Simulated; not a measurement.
# Zn3N: from a guess to a relaxed structure, part 4 of 4

The task: take a trial cell of Zn3N to zero force and stress.

DFT PBE, scalar-relativistic, plane waves, PAW. Earlier steps stand in the parts before.

## Step 7: Changing settings: mp_grid.grid [2, 2, 1], occupations.method methfessel_paxton, occupations.width 0.3, accuracy low, ecutwfc left out

Contents of input.yaml:

```yaml
crystal:
  lattice:
    - [6.0972240964, 0.0, 0.0]
    - [-3.0486120482, 5.2803509601, 0.0]
    - [0.0, 0.0, 9.0896897676]
  atoms:
    - { symbol: Zn, position: [0.8053846581, 0.6107693163, 0.4221274321] }
    - { symbol: Zn, position: [0.8053846581, 0.1946153419, 0.4221274321] }
    - { symbol: Zn, position: [0.3892306837, 0.1946153419, 0.4221274321] }
    - { symbol: Zn, position: [0.6107693163, 0.8053846581, 0.5778725679] }
    - { symbol: Zn, position: [0.1946153419, 0.8053846581, 0.5778725679] }
    - { symbol: Zn, position: [0.1946153419, 0.3892306837, 0.5778725679] }
    - { symbol: Zn, position: [0.8053846581, 0.6107693163, 0.0778725679] }
    - { symbol: Zn, position: [0.8053846581, 0.1946153419, 0.0778725679] }
    - { symbol: Zn, position: [0.3892306837, 0.1946153419, 0.0778725679] }
    - { symbol: Zn, position: [0.6107693163, 0.8053846581, 0.9221274321] }
    - { symbol: Zn, position: [0.1946153419, 0.8053846581, 0.9221274321] }
    - { symbol: Zn, position: [0.1946153419, 0.3892306837, 0.9221274321] }
    - { symbol: "N", position: [0.0, 0.0, 0.5] }
    - { symbol: "N", position: [0.0, 0.0, 0.0] }
    - { symbol: "N", position: [0.6666666667, 0.3333333333, 0.25] }
    - { symbol: "N", position: [0.3333333333, 0.6666666667, 0.75] }
kpoints:
  mp_grid: { grid: [2, 2, 1] }
hamiltonian:
  xc: pbe
scf:
  occupations: { method: methfessel_paxton, width: 0.3 }
output:
  forces: true
  eigenvalues: true
  stress: true
accuracy: low
```

The run is started by

```sh
$ dft run input.yaml --threads 1 --pin off --max-ram 2560MiB --backend cpu --events-out ev --progress --plain --runs-dir out
```

Log, cut to the lines that bear on the results:

```text
Warning: RAYON_NUM_THREADS=1 ignored (pool sized by the plan → 1); use --threads N
[...]
Pseudopotentials: kind: paw
Pseudopotential: Zn, paw, valence charge 12, recommended cutoff 420 eV (normal), Zn.paw
Pseudopotential: N, paw, valence charge 5, recommended cutoff 420 eV (normal), N.paw
Functional definition: PBE
[...]
Crystal: 16 atoms, lattice volume = 292.647 Å³
[...]
  atom   4  Zn     0.01894073     0.01093543     0.07255245
  atom   5  Zn    -0.01894073     0.01093543     0.07255245
  atom   6  Zn     0.00000000    -0.02187087     0.07255245
  atom   7  Zn    -0.00000000     0.02187087     0.07255245
  atom   8  Zn     0.01894073    -0.01093543     0.07255245
[...]
--- Stress (GPa, compression-positive) ---
        0.549812       0.000000       0.000000
        0.000000       0.549812       0.000000
        0.000000       0.000000       0.711350
  P = ⅓ Tr σ = 0.6037 GPa (6.037 kbar)
--- Band table (eV) ---
[...]
```

Run time: 4.8 s. Hardware: 1 thread of Arm Neoverse V1, shared host; peak memory 0.52 GiB.

| run | ending | energy change | pressure (GPa) | gap (eV) | force (eV/Å) | cycles | time |
| --- | --- | --- | --- | --- | --- | --- | --- |
| step 6 | converged | 0 | 0.0 | 0.00 | 0.00 | - | 2.9 min |
| variant | converged | +28.2 meV/atom (σ→0) | 0.6 | 0.00 | 0.08 | 9 | 4.8 s |

Changing the k-point mesh, smearing and accuracy level moves the energy by +28.2 meV/atom (σ→0 values), and the pressure goes from 0.0 to 0.6 GPa and the largest force goes from 0.00 to 0.08 eV/Å. More than one kind of setting changed, and this run alone doesn't tell their shares apart. These settings are too coarse to quote as the system's properties.

## Step 8: What came out

What follows sums up all 4 parts. Changes of volume or cell count from the first structure of part 1.

```
                                                              quantity                                                                       value
                                symmetry at the end (tolerance 0.05 Å)                                              space group P6_3/mmc (No. 194)
                                                     conventional cell  a = 6.097 Å, b = 6.097 Å, c = 9.090 Å, α = 90.00°, β = 90.00°, γ = 120.00°
                                                                volume                                                               18.29 Å³/atom
energy over the elements (uncorrected; H, N, O, F and Cl as molecules)                                                               +0.57 eV/atom
                                                       gap on the mesh                                                                none (metal)
```

The space group P6_3/mmc (No. 194) is kept, and the volume per atom grows by 24.9 % from the first guess. The formation energy is positive, so the separate elements lie lower. No finished test with a distortion of lower symmetry is shown, so the end may be a saddle point. A spin-polarised run here lost its starting moments, which speaks against magnetism, though one start doesn't rule it out. Where forces pass 15 eV/Å atoms stand far too close, the PAW spheres overlap strongly and those numbers are rough. Other magnetic orders were not searched.
